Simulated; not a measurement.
# HfH2: candidate structures, part 2 of 2

Aim: relax 2 candidate structures of HfH2 by the same steps and rank them by energy.

DFT PBE, scalar-relativistic, plane waves, PAW. The steps go on from the part before.

## Step 7: Relaxing cell and atoms (candidate B)

File input.yaml:

```yaml
crystal:
  lattice:
    - [3.3633211359, 0.0, 0.0]
    - [-1.6816605679, 2.9127215448, 0.0]
    - [0.0, 0.0, 2.6552537953]
  atoms:
    - { symbol: Hf, position: [0.0, 0.0, 0.0] }
    - { symbol: H, position: [0.3333333333, 0.6666666667, 0.5] }
    - { symbol: H, position: [0.6666666667, 0.3333333333, 0.5] }
basis:
  ecutwfc: 420
kpoints:
  mp_grid: { grid: [18, 18, 18] }
hamiltonian:
  xc: pbe
scf:
  occupations: { method: gaussian, width: 0.1 }
output:
  forces: true
  stress: true
  eigenvalues: true
relax:
  adjacent_minimum: "off"
  f_tol: 0.01
  max_steps: 80
  cell: { stress_tol: 0.05 }
```

On the command line:

```console
dft run input.yaml --threads 1 --pin off --max-ram 2560MiB --backend cpu --events-out ev --progress --plain --runs-dir out
```

Standard output:

```text
Warning: RAYON_NUM_THREADS=1 ignored (pool sized by the plan → 1); use --threads N
Engine: dft, x86_64-unknown-linux-gnu
Pseudopotentials: kind: paw
Pseudopotential: Hf, paw, valence charge 26, recommended cutoff 420 eV (normal), Hf.paw
Pseudopotential: H, paw, valence charge 1, recommended cutoff 420 eV (normal), H.paw
Functional definition: PBE
  parameter kappa = 0.804
  parameter beta = 0.06672455060314922
  exchange = pbe_x(kappa = kappa, mu = beta*pi^2/3)
  correlation = pbe_c(beta = beta)
Crystal: 3 atoms, lattice volume = 26.012 Å³
Basis set: ecut = 420 eV, 501 PW (Γ), exchange–correlation on 48×48×36 points (8 copies of the dense FFT grid, shifted against one another)
Bands: 18, of which v1, the nominal top of the filled ones, is band 14 counted from 1 (13 counted from 0)
Symmetry: 24 space group operations
Space group: P6/mmm (ITA 191), of the structure as read, at distance tolerance 3.0e-5 Å
k-points: 370 of 5832
Non-local potential: Hf, projectors of the file, l = 0: 3, l = 1: 2, l = 2: 2, l = 3: 3
Non-local potential: H, projectors of the file, l = 0: 2, l = 1: 1
PAW form: soft (Blöchl's): semilocal exchange-correlation on the pseudo side does not see the compensation charge
PAW one-centre angular grid: Hf, 590 points (default); XC on 64 Gauss nodes
PAW one-centre angular grid: H, 110 points (default); XC on 64 Gauss nodes
Initial density: superposition of atomic densities (neutral atoms: chi_scale 0, normalization atom), corrected by the library's trained network
Initial wavefunctions: pseudopotential atomic-orbital guess
Functional: x = pbe(κ = 0.804, μ = 0.2195149727645171), c = pbe(β = 0.06672455060314922)
SCF iter   1: F=—  HF=-15752.306496 eV  |F-HF|=—  |Δ(HF+E_count)|=         —  Δρ=9.09e-3  dr2=2.86e-2  ethr=1.77e-3  ⟨swp⟩=4.4  Hψ=26987  notcnv=0
preconditioner: auto → none  [metal: Δε(μ)=0.011 eV  Ē_g=17.892 eV  σ=0.100 eV  W_gap=0.06  n_scr=8 (ndim 8)  ℏωp=37.1 eV  f_vac=0.000  D(μ)=1.31/eV (n_scr^D=8)  sad-step TF]
SCF iter   2: F=—  HF=-15752.300408 eV  |F-HF|=—  |Δ(HF+E_count)|=   6.09e-3  Δρ=5.17e-3  dr2=9.43e-3  ethr=1.02e-4  ⟨swp⟩=1.1  Hψ=9662  notcnv=0
SCF iter   3: F=—  HF=-15752.297815 eV  |F-HF|=—  |Δ(HF+E_count)|=   2.59e-3  Δρ=9.51e-4  dr2=2.31e-4  ethr=3.37e-5  ⟨swp⟩=2.5  Hψ=11573  notcnv=0
SCF iter   4: F=—  HF=-15752.297582 eV  |F-HF|=—  |Δ(HF+E_count)|=   2.33e-4  Δρ=4.00e-4  dr2=1.89e-5  ethr=8.23e-7  ⟨swp⟩=2.0  Hψ=11878  notcnv=0
SCF iter   5: F=—  HF=-15752.297587 eV  |F-HF|=—  |Δ(HF+E_count)|=   4.83e-6  Δρ=8.01e-5  dr2=1.67e-6  ethr=6.73e-8  ⟨swp⟩=2.0  Hψ=11110  notcnv=0
SCF iter   6: F=—  HF=-15752.297587 eV  |F-HF|=—  |Δ(HF+E_count)|=   5.43e-7  Δρ=2.88e-5  dr2=1.82e-7  ethr=5.95e-9  ⟨swp⟩=2.5  Hψ=11812  notcnv=0
SCF iter   7: F=-15752.297586 eV  HF=-15752.297586 eV  |F-HF|=7.84e-10  |Δ(HF+E_count)|=   6.88e-8  Δρ=3.10e-6  dr2=8.95e-10  ethr=3.57e-10  ⟨swp⟩=4.7  Hψ=25933  notcnv=0
SCF 1 converged in 7 iterations: F = -15752.297586 eV  dr2 = 8.95e-10
relax step   1: F+E_penalty+E_count = -15752.29758648 eV  Δ(F+E_penalty+E_count) = +0.000e0 eV  max|allowed force component| = 5.397e-18 eV/Å  Δτ_max = 0.0000 Å  P = +3.318 GPa  Ω = 26.012 Å³  (7 SCF iters, dr2 threshold 1.00e-7 eV, accepted)
Crystal: 3 atoms, lattice volume = 26.185 Å³
Basis set: ecut = 420 eV, 525 PW (Γ), exchange–correlation on 48×48×36 points (8 copies of the dense FFT grid, shifted against one another)
Initial density: handed on by an earlier stage of this run
Initial wavefunctions: those handed on with the density
iter 1 solved again at ethr=1.62e-4 eV; its pass at ethr=3.10e-3 eV (dr2=4.54e-2 eV) is discarded
SCF iter   1: F=—  HF=-15752.571745 eV  |F-HF|=—  |Δ(HF+E_count)|=         —  Δρ=1.18e-2  dr2=4.60e-2  ethr=1.62e-4  ⟨swp⟩=1.4  Hψ=42488  notcnv=0
preconditioner: auto → none  [metal: Δε(μ)=0.004 eV  Ē_g=17.913 eV  σ=0.100 eV  W_gap=0.02  n_scr=8 (ndim 8)  ℏωp=37.0 eV  f_vac=0.000  D(μ)=1.31/eV (n_scr^D=8)]
SCF iter   2: F=—  HF=-15752.557008 eV  |F-HF|=—  |Δ(HF+E_count)|=   1.47e-2  Δρ=3.82e-3  dr2=1.36e-3  ethr=1.62e-4  ⟨swp⟩=2.1  Hψ=9979  notcnv=0
SCF iter   3: F=—  HF=-15752.556795 eV  |F-HF|=—  |Δ(HF+E_count)|=   2.12e-4  Δρ=1.32e-3  dr2=1.23e-4  ethr=4.86e-6  ⟨swp⟩=1.8  Hψ=9339  notcnv=0
SCF iter   4: F=—  HF=-15752.556819 eV  |F-HF|=—  |Δ(HF+E_count)|=   2.33e-5  Δρ=1.62e-4  dr2=5.00e-6  ethr=4.39e-7  ⟨swp⟩=2.2  Hψ=11687  notcnv=0
SCF iter   5: F=—  HF=-15752.556818 eV  |F-HF|=—  |Δ(HF+E_count)|=   4.58e-7  Δρ=6.74e-5  dr2=8.66e-7  ethr=1.07e-9  ⟨swp⟩=7.7  Hψ=38154  notcnv=0
SCF iter   6: F=-15752.556818 eV  HF=-15752.556818 eV  |F-HF|=3.49e-8  |Δ(HF+E_count)|=   3.23e-7  Δρ=1.25e-5  dr2=2.05e-8  ethr=1.07e-9  ⟨swp⟩=6.0  Hψ=33834  notcnv=0
SCF 2 converged in 6 iterations: F = -15752.556818 eV  dr2 = 2.05e-8
relax step   2: F+E_penalty+E_count = -15752.55681782 eV  Δ(F+E_penalty+E_count) = -2.592e-1 eV  max|allowed force component| = 4.337e-18 eV/Å  Δτ_max = 0.0000 Å  P = -0.078 GPa  Ω = 26.185 Å³  energy of the carried Pulay correction = -3.162e-4 eV  (6 SCF iters, dr2 threshold 3.00e-7 eV, accepted)
Crystal: 3 atoms, lattice volume = 24.637 Å³
Basis set: ecut = 420 eV, 465 PW (Γ), exchange–correlation on 48×48×36 points (8 copies of the dense FFT grid, shifted against one another)
iter 1 solved again at ethr=2.60e-4 eV; its pass at ethr=3.10e-3 eV (dr2=7.28e-2 eV) is discarded
SCF iter   1: F=—  HF=-15752.711592 eV  |F-HF|=—  |Δ(HF+E_count)|=         —  Δρ=1.55e-2  dr2=7.33e-2  ethr=2.60e-4  ⟨swp⟩=1.3  Hψ=47853  notcnv=0
preconditioner: auto → none  [metal: Δε(μ)=0.007 eV  Ē_g=18.007 eV  σ=0.100 eV  W_gap=0.04  n_scr=8 (ndim 8)  ℏωp=38.1 eV  f_vac=0.000  D(μ)=0.76/eV (n_scr^D=8)]
SCF iter   2: F=—  HF=-15752.685919 eV  |F-HF|=—  |Δ(HF+E_count)|=   2.57e-2  Δρ=5.23e-3  dr2=3.22e-3  ethr=2.60e-4  ⟨swp⟩=2.4  Hψ=10984  notcnv=0
SCF iter   3: F=—  HF=-15752.685692 eV  |F-HF|=—  |Δ(HF+E_count)|=   2.27e-4  Δρ=1.65e-3  dr2=1.87e-4  ethr=1.15e-5  ⟨swp⟩=2.4  Hψ=11999  notcnv=0
SCF iter   4: F=—  HF=-15752.685802 eV  |F-HF|=—  |Δ(HF+E_count)|=   1.10e-4  Δρ=2.66e-4  dr2=9.62e-6  ethr=6.69e-7  ⟨swp⟩=2.0  Hψ=11510  notcnv=0
SCF iter   5: F=—  HF=-15752.685800 eV  |F-HF|=—  |Δ(HF+E_count)|=   1.98e-6  Δρ=9.46e-5  dr2=1.98e-6  ethr=3.44e-8  ⟨swp⟩=3.1  Hψ=15115  notcnv=0
SCF iter   6: F=-15752.685798 eV  HF=-15752.685798 eV  |F-HF|=9.74e-8  |Δ(HF+E_count)|=   1.81e-6  Δρ=2.34e-5  dr2=5.05e-8  ethr=1.07e-9  ⟨swp⟩=6.1  Hψ=43737  notcnv=0
SCF 3 converged in 6 iterations: F = -15752.685798 eV  dr2 = 5.05e-8
relax step   3: F+E_penalty+E_count = -15752.68579800 eV  Δ(F+E_penalty+E_count) = -1.290e-1 eV  max|allowed force component| = 2.891e-18 eV/Å  Δτ_max = 0.0000 Å  P = +6.136 GPa  Ω = 24.637 Å³  energy of the carried Pulay correction = +1.001e-3 eV  (6 SCF iters, dr2 threshold 3.00e-7 eV, accepted)
Crystal: 3 atoms, lattice volume = 25.544 Å³
Basis set: ecut = 420 eV, 513 PW (Γ), exchange–correlation on 48×48×36 points (8 copies of the dense FFT grid, shifted against one another)
iter 1 solved again at ethr=1.09e-5 eV; its pass at ethr=3.10e-3 eV (dr2=3.06e-3 eV) is discarded
SCF iter   1: F=—  HF=-15752.705732 eV  |F-HF|=—  |Δ(HF+E_count)|=         —  Δρ=3.91e-3  dr2=3.15e-3  ethr=1.09e-5  ⟨swp⟩=2.6  Hψ=45906  notcnv=0
preconditioner: auto → none  [metal: Δε(μ)=0.012 eV  Ē_g=18.037 eV  σ=0.100 eV  W_gap=0.07  n_scr=8 (ndim 8)  ℏωp=37.5 eV  f_vac=0.000  D(μ)=0.59/eV (n_scr^D=0)]
SCF iter   2: F=—  HF=-15752.704933 eV  |F-HF|=—  |Δ(HF+E_count)|=   7.99e-4  Δρ=1.12e-3  dr2=2.26e-4  ethr=1.09e-5  ⟨swp⟩=2.0  Hψ=11835  notcnv=0
SCF iter   3: F=—  HF=-15752.704987 eV  |F-HF|=—  |Δ(HF+E_count)|=   5.39e-5  Δρ=6.92e-4  dr2=5.15e-5  ethr=8.06e-7  ⟨swp⟩=3.0  Hψ=15306  notcnv=0
SCF iter   4: F=—  HF=-15752.704988 eV  |F-HF|=—  |Δ(HF+E_count)|=   1.26e-6  Δρ=2.61e-4  dr2=7.13e-6  ethr=1.84e-7  ⟨swp⟩=2.0  Hψ=11544  notcnv=0
SCF iter   5: F=—  HF=-15752.704993 eV  |F-HF|=—  |Δ(HF+E_count)|=   4.10e-6  Δρ=2.66e-5  dr2=9.49e-8  ethr=1.07e-9  ⟨swp⟩=6.5  Hψ=43423  notcnv=0
SCF iter   6: F=-15752.704993 eV  HF=-15752.704993 eV  |F-HF|=6.60e-9  |Δ(HF+E_count)|=   2.64e-9  Δρ=5.58e-6  dr2=8.57e-9  ethr=3.39e-10  ⟨swp⟩=4.9  Hψ=26367  notcnv=0
SCF 4 converged in 6 iterations: F = -15752.704993 eV  dr2 = 8.57e-9
relax step   4: F+E_penalty+E_count = -15752.70499256 eV  Δ(F+E_penalty+E_count) = -1.919e-2 eV  max|allowed force component| = 3.373e-18 eV/Å  Δτ_max = 0.0000 Å  P = +0.730 GPa  Ω = 25.544 Å³  energy of the carried Pulay correction = +6.624e-5 eV  (6 SCF iters, dr2 threshold 3.00e-7 eV, accepted)
Crystal: 3 atoms, lattice volume = 25.710 Å³
iter 1 solved again at ethr=6.09e-7 eV; its pass at ethr=3.10e-3 eV (dr2=1.70e-4 eV) is discarded
SCF iter   1: F=—  HF=-15752.705378 eV  |F-HF|=—  |Δ(HF+E_count)|=         —  Δρ=9.02e-4  dr2=2.27e-4  ethr=6.09e-7  ⟨swp⟩=3.4  Hψ=44091  notcnv=0
preconditioner: auto → none  [metal: Δε(μ)=0.007 eV  Ē_g=17.984 eV  σ=0.100 eV  W_gap=0.04  n_scr=8 (ndim 8)  ℏωp=37.3 eV  f_vac=0.000  D(μ)=0.61/eV (n_scr^D=0)]
SCF iter   2: F=—  HF=-15752.705411 eV  |F-HF|=—  |Δ(HF+E_count)|=   3.24e-5  Δρ=3.04e-4  dr2=1.22e-5  ethr=6.09e-7  ⟨swp⟩=2.0  Hψ=11175  notcnv=0
SCF iter   3: F=—  HF=-15752.705410 eV  |F-HF|=—  |Δ(HF+E_count)|=   1.04e-6  Δρ=1.08e-4  dr2=1.11e-6  ethr=4.36e-8  ⟨swp⟩=2.2  Hψ=11789  notcnv=0
SCF iter   4: F=-15752.705410 eV  HF=-15752.705410 eV  |F-HF|=1.14e-7  |Δ(HF+E_count)|=   2.27e-7  Δρ=5.20e-5  dr2=2.56e-7  ethr=1.07e-9  ⟨swp⟩=7.6  Hψ=37095  notcnv=0
SCF 5 converged in 4 iterations: F = -15752.705410 eV  dr2 = 2.56e-7
relax step   5: F+E_penalty+E_count = -15752.70540968 eV  Δ(F+E_penalty+E_count) = -4.171e-4 eV  max|allowed force component| = 2.891e-19 eV/Å  Δτ_max = 0.0000 Å  P = -0.065 GPa  Ω = 25.710 Å³  energy of the carried Pulay correction = -8.440e-5 eV  (4 SCF iters, dr2 threshold 3.00e-7 eV, accepted)
Crystal: 3 atoms, lattice volume = 25.693 Å³
iter 1 solved again at ethr=3.83e-8 eV; its pass at ethr=3.10e-3 eV (dr2=1.07e-5 eV) is discarded
SCF iter   1: F=—  HF=-15752.705354 eV  |F-HF|=—  |Δ(HF+E_count)|=         —  Δρ=1.92e-4  dr2=1.33e-5  ethr=3.83e-8  ⟨swp⟩=3.2  Hψ=40152  notcnv=0
preconditioner: auto → none  [metal: Δε(μ)=0.006 eV  Ē_g=17.976 eV  σ=0.100 eV  W_gap=0.03  n_scr=8 (ndim 8)  ℏωp=37.4 eV  f_vac=0.000  D(μ)=0.61/eV (n_scr^D=0)]
SCF iter   2: F=—  HF=-15752.705461 eV  |F-HF|=—  |Δ(HF+E_count)|=   1.07e-4  Δρ=5.26e-5  dr2=5.07e-7  ethr=3.83e-8  ⟨swp⟩=2.4  Hψ=10161  notcnv=0
SCF iter   3: F=-15752.705461 eV  HF=-15752.705461 eV  |F-HF|=1.58e-8  |Δ(HF+E_count)|=   1.35e-7  Δρ=1.51e-5  dr2=1.75e-8  ethr=5.11e-10  ⟨swp⟩=7.5  Hψ=36282  notcnv=0
SCF 6 converged in 3 iterations: F = -15752.705461 eV  dr2 = 1.75e-8
relax step   6: F+E_penalty+E_count = -15752.70546105 eV  Δ(F+E_penalty+E_count) = -5.137e-5 eV  max|allowed force component| = 3.469e-18 eV/Å  Δτ_max = 0.0000 Å  P = +0.008 GPa  Ω = 25.693 Å³  energy of the carried Pulay correction = -7.019e-5 eV  (3 SCF iters, dr2 threshold 1.43e-7 eV, accepted)
Basis set: ecut = 420 eV, 525 PW (Γ), exchange–correlation on 48×48×40 points (8 copies of the dense FFT grid, shifted against one another)
Initial wavefunctions: pseudopotential atomic-orbital guess (no wavefunctions were taken with the density)
iter 1 solved again at ethr=2.77e-8 eV; its pass at ethr=3.10e-3 eV (dr2=7.76e-6 eV) is discarded
SCF iter   1: F=—  HF=-15752.707286 eV  |F-HF|=—  |Δ(HF+E_count)|=         —  Δρ=5.19e-4  dr2=5.11e-6  ethr=2.77e-8  ⟨swp⟩=3.1  Hψ=46182  notcnv=0
preconditioner: auto → none  [metal: Δε(μ)=0.007 eV  Ē_g=17.977 eV  σ=0.100 eV  W_gap=0.04  n_scr=8 (ndim 8)  ℏωp=37.4 eV  f_vac=0.000  D(μ)=0.61/eV (n_scr^D=0)]
SCF iter   2: F=—  HF=-15752.707386 eV  |F-HF|=—  |Δ(HF+E_count)|=   1.00e-4  Δρ=2.72e-4  dr2=1.97e-6  ethr=1.83e-8  ⟨swp⟩=2.0  Hψ=11816  notcnv=0
SCF iter   3: F=—  HF=-15752.707406 eV  |F-HF|=—  |Δ(HF+E_count)|=   1.94e-5  Δρ=1.21e-4  dr2=3.22e-7  ethr=7.04e-9  ⟨swp⟩=2.0  Hψ=11712  notcnv=0
SCF iter   4: F=—  HF=-15752.707411 eV  |F-HF|=—  |Δ(HF+E_count)|=   5.52e-6  Δρ=2.11e-5  dr2=1.70e-8  ethr=1.15e-9  ⟨swp⟩=2.0  Hψ=10386  notcnv=0
SCF iter   5: F=—  HF=-15752.707412 eV  |F-HF|=—  |Δ(HF+E_count)|=   1.40e-7  Δρ=2.75e-6  dr2=2.63e-10  ethr=6.05e-11  ⟨swp⟩=3.0  Hψ=11604  notcnv=0
SCF iter   6: F=-15752.707412 eV  HF=-15752.707412 eV  |F-HF|=2.73e-11  |Δ(HF+E_count)|=   1.61e-9  Δρ=3.97e-7  dr2=9.14e-12  ethr=1.00e-12  ⟨swp⟩=5.9  Hψ=31885  notcnv=0
SCF 7 converged in 6 iterations: F = -15752.707412 eV  dr2 = 9.14e-12
relax step   7: F+E_penalty+E_count = -15752.70741153 eV  Δ(F+E_penalty+E_count) = -1.950e-3 eV  max|allowed force component| = 1.735e-18 eV/Å  Δτ_max = 0.0000 Å  P = +0.048 GPa  Ω = 25.693 Å³  stress off target by 2.41e-1 GPa  SCF on the basis re-selected at this cell (its energy is not comparable with the rows above)  (6 SCF iters)
basis re-selected at this cell: Δ(F+E_penalty+E_count) = -1.950e-3 eV, ΔP = +0.040 GPa vs the last step (what re-selecting the basis moved, of the pressure what is left beyond the Pulay correction that the steps carried, after the strain that the cell walked since its last selection, with what the two solves' SCF thresholds leave and, on support functions, any second-order correction that the steps lacked; it is no measure of the basis error at this ecutwfc). The dense FFT grid was sized anew with the basis: this SCF ran on 24×24×20 points, the steps before it on 24×24×18, so part of this shift can come from that change (see relax.cell in the input reference). This SCF's stress stands 2.41e-1 GPa from its target on what of the cell is left free (relax.cell.stress_tol is 5.00e-2 GPa) and its largest allowed force component is 1.73e-18 eV/Å (relax.f_tol is 1.00e-2 eV/Å): not within both, so this SCF does not close the relaxation
Crystal: 3 atoms, lattice volume = 25.699 Å³
iter 1 solved again at ethr=1.75e-8 eV; its pass at ethr=3.10e-3 eV (dr2=4.90e-6 eV) is discarded
SCF iter   1: F=—  HF=-15752.707414 eV  |F-HF|=—  |Δ(HF+E_count)|=         —  Δρ=1.40e-4  dr2=5.95e-6  ethr=1.75e-8  ⟨swp⟩=2.0  Hψ=33544  notcnv=0
preconditioner: auto → none  [metal: Δε(μ)=0.006 eV  Ē_g=17.974 eV  σ=0.100 eV  W_gap=0.03  n_scr=8 (ndim 8)  ℏωp=37.3 eV  f_vac=0.000  D(μ)=0.60/eV (n_scr^D=0)]
SCF iter   2: F=—  HF=-15752.707419 eV  |F-HF|=—  |Δ(HF+E_count)|=   5.32e-6  Δρ=4.49e-5  dr2=2.80e-7  ethr=1.75e-8  ⟨swp⟩=2.0  Hψ=9228  notcnv=0
SCF iter   3: F=-15752.707419 eV  HF=-15752.707419 eV  |F-HF|=2.68e-8  |Δ(HF+E_count)|=   4.44e-8  Δρ=1.64e-5  dr2=2.95e-8  ethr=5.19e-10  ⟨swp⟩=4.6  Hψ=25623  notcnv=0
SCF 8 converged in 3 iterations: F = -15752.707419 eV  dr2 = 2.95e-8
relax step   8: F+E_penalty+E_count = -15752.70741919 eV  Δ(F+E_penalty+E_count) = -7.665e-6 eV  max|allowed force component| = 5.204e-18 eV/Å  Δτ_max = 0.0000 Å  P = +0.003 GPa  Ω = 25.699 Å³  energy of the carried Pulay correction = -6.585e-6 eV  (3 SCF iters, dr2 threshold 1.45e-7 eV, accepted)
iter 1 solved again at ethr=4.88e-9 eV; its pass at ethr=3.10e-3 eV (dr2=1.37e-6 eV) is discarded
SCF iter   1: F=—  HF=-15752.707420 eV  |F-HF|=—  |Δ(HF+E_count)|=         —  Δρ=1.65e-5  dr2=2.93e-8  ethr=4.88e-9  ⟨swp⟩=3.5  Hψ=48577  notcnv=0
SCF iter   2: F=—  HF=-15752.707427 eV  |F-HF|=—  |Δ(HF+E_count)|=   7.30e-6  Δρ=7.62e-6  dr2=6.39e-9  ethr=1.05e-10  ⟨swp⟩=2.0  Hψ=11845  notcnv=0
SCF iter   3: F=—  HF=-15752.707427 eV  |F-HF|=—  |Δ(HF+E_count)|=  8.51e-10  Δρ=4.24e-6  dr2=1.51e-9  ethr=2.28e-11  ⟨swp⟩=2.0  Hψ=11346  notcnv=0
SCF iter   4: F=—  HF=-15752.707427 eV  |F-HF|=—  |Δ(HF+E_count)|=  5.31e-10  Δρ=1.70e-6  dr2=2.53e-10  ethr=5.39e-12  ⟨swp⟩=1.3  Hψ=6841  notcnv=0
SCF iter   5: F=-15752.707427 eV  HF=-15752.707427 eV  |F-HF|=0.00e0  |Δ(HF+E_count)|=  8.73e-11  Δρ=3.29e-7  dr2=8.53e-12  ethr=1.00e-12  ⟨swp⟩=4.1  Hψ=34351  notcnv=0
SCF 9 converged in 5 iterations: F = -15752.707427 eV  dr2 = 8.53e-12
relax step   9: F+E_penalty+E_count = -15752.70742696 eV  Δ(F+E_penalty+E_count) = -7.769e-6 eV  max|allowed force component| = 5.204e-18 eV/Å  Δτ_max = 0.0000 Å  P = +0.003 GPa  Ω = 25.699 Å³  stress off target by 7.13e-3 GPa  SCF on the basis re-selected at this cell (its energy is not comparable with the rows above)  (5 SCF iters)
basis re-selected at this cell: Δ(F+E_penalty+E_count) = -7.769e-6 eV, ΔP = -0.000 GPa vs the last step (what re-selecting the basis moved, of the pressure what is left beyond the Pulay correction that the steps carried, after the strain that the cell walked since its last selection, with what the two solves' SCF thresholds leave and, on support functions, any second-order correction that the steps lacked; it is no measure of the basis error at this ecutwfc). This SCF's stress stands 7.13e-3 GPa from its target on what of the cell is left free (relax.cell.stress_tol is 5.00e-2 GPa) and its largest allowed force component is 5.20e-18 eV/Å (relax.f_tol is 1.00e-2 eV/Å): within both
SCF converged after 5 iterations
Free energy (F): -15752.707427 eV
Harris-Foulkes:  -15752.707427 eV  (|F-HF|=0.00e0)
Internal energy: -15752.704406 eV  (E = F + TS)
E sigma→0 (E₀):  -15752.705917 eV
Entropy (-TS):   -0.003020 eV (-1.007 meV/atom)
Fermi energy:    19.024524 eV
--- Per-component energies (eV) ---
  E_band       = 21.016306
  E_kinetic    = 452.509820
  E_local      = -5287.999250  (includes V_loc(G=0)·N_el)
  E_nonlocal   = -1241.905956
  E_hartree    = 2483.335853
  E_xc         = -318.889346
  E_vxc        = -290.792076  (∫ρ·V_xc dr)
  E_paw        = -6928.086426  (= ΣΔE_a)
  E_vpaw       = 1422.534228  (= ΣTr[D̂ρ^β])
  E_aug_tail   = -0.002119  (compensation charges beyond the density's cutoff)
  E_ewald      = -4911.666983
  E_smearing   = -0.003020  (= −TS)
  E_closure    = -0.000000  (closes the sum)
  Σ components = -15752.707427   (vs F -15752.707427, Δ=0.00e0)
--- Forces (eV/Å), atoms counted from 1 ---
  atom   1  Hf     0.00000000     0.00000000    -0.00000000
  atom   2  H     -0.00000000     0.00000000     0.00000000
  atom   3  H      0.00000000    -0.00000000    -0.00000000
  max |Σ_I F_I| component: 1.45e-18 eV/Å
--- Stress (GPa, compression-positive) ---
        0.000532      -0.000000      -0.000000
       -0.000000       0.000532       0.000000
       -0.000000       0.000000       0.007126
  P = ⅓ Tr σ = 0.0027 GPa (0.027 kbar)
--- Band table (eV; the first three rows and the last of 370) ---
  k-point 0: bands = ["-43.3956", "-11.8260", "-11.8260", "-11.6660", "6.6024", "6.6544", "6.6544", "6.6939", "6.6939", "6.7027", "6.7539", "7.3613", "16.7039", "19.1965", "19.1965", "20.4811", "24.2644", "24.2644"]
  k-point 1: bands = ["-43.3941", "-11.8236", "-11.8236", "-11.6942", "6.6027", "6.6538", "6.6538", "6.6954", "6.6954", "6.7027", "6.7507", "7.4338", "16.7384", "19.2244", "19.2244", "20.5125", "24.0932", "24.0932"]
  k-point 2: bands = ["-43.3897", "-11.8170", "-11.8170", "-11.7745", "6.6038", "6.6520", "6.6520", "6.6997", "6.6997", "6.7028", "6.7417", "7.6466", "16.8120", "19.3060", "19.3060", "20.6036", "23.6486", "23.6486"]
  k-point 369: bands = ["-43.2987", "-12.3672", "-12.1771", "-12.1771", "6.6311", "6.6311", "6.6329", "6.6809", "6.7027", "6.7244", "6.7244", "12.4776", "12.4776", "19.0067", "19.0067", "23.6223", "24.5945", "25.2456"]
--- Relaxed structure (7 steps of the walk, 7 accepted, 2 SCFs on fresh bases) ---
  F+E_penalty+E_count = -15752.70742696 eV   max|allowed force component| = 5.204e-18 eV/Å   (the final SCF, on the basis selected at the relaxed cell)
  cell:  # Å, volume = 25.6992 Å³
    - [3.1672700187564, -2.7184923842229227e-11, 0.0]
    - [-1.5836350093546574, 2.7429362969014504, 0.0]
    - [0.0, 0.0, 2.95813916420525]
  atoms:
    - { symbol: Hf, position: [8.696981018590441e-35, -6.94503451811558e-36, 0.0] }
    - { symbol: H, position: [0.3333333333333333, 0.6666666666666666, 0.5] }
    - { symbol: H, position: [0.6666666666666666, 0.3333333333333333, 0.5] }
```

It took 70 s on 1 thread of Intel Xeon at 2.60GHz (Ice Lake), shared host; peak memory 0.5 GiB.

Step by step:

| step | energy from step 1 (eV/cell) | largest force component (eV/Å) | pressure (GPa) | volume (Å³) |
| --- | --- | --- | --- | --- |
| 1 | 0.0000 | 0.0000 | 3.32 | 26.01 |
| 2 | -0.2592 | 0.0000 | -0.08 | 26.18 |
| 3 | -0.3882 | 0.0000 | 6.14 | 24.64 |
| 4 | -0.4074 | 0.0000 | 0.73 | 25.54 |
| 5 | -0.4078 | 0.0000 | -0.07 | 25.71 |
| 6 | -0.4079 | 0.0000 | 0.01 | 25.69 |
| 7 | -0.4098 | 0.0000 | 0.05 | 25.69 |
| 8 | -0.4098 | 0.0000 | 0.00 | 25.70 |
| 9 | -0.4098 | 0.0000 | 0.00 | 25.70 |

Step 1 is the start. Steps 7, 9 each repeat the geometry before them on a plane-wave basis chosen anew, so the energy can jump there without any move.

|  | before | after | change |
| --- | --- | --- | --- |
| a (Å) | 3.363 | 3.167 | -5.8 % |
| b (Å) | 3.363 | 3.167 | -5.8 % |
| c (Å) | 2.655 | 2.958 | +11.4 % |
| volume (Å³/atom) | 8.67 | 8.57 | -1.2 % |
| shortest distance (Å) | 1.942 | 1.829 | -5.8 % |
| space group (0.01 Å) | P6/mmm | P6/mmm | same |

The run keeps the 24 symmetry operations of the start, so it could not have lowered the symmetry.

## Step 8: What came out

This closing draws on all 2 parts.

Formation energies count from the elements, computed with the same settings in runs not shown here.

```
candidate                                                  start  space group at the end  atoms  volume (Å³/atom)  energy above the lowest (meV/atom)  gap on the mesh (eV)  formation energy (eV/atom)
        A  structure reported for this formula (I4/mmm, No. 139)                  I4/mmm      3              8.75                                 0.0                  0.00                      -0.473
        B                           ThCu2 type (P6/mmm, No. 191)                  P6/mmm      3              8.57                               605.9                  0.00                      +0.133
```

**Reading.** The lowest is A, in I4/mmm; B follows 606 meV/atom higher. Other structures, not tried here, may lie lower. With -0.47 eV/atom the lowest lies under the elements, which doesn't yet make it stable against other compounds of them. The runs treat Hf without spin-orbit coupling.
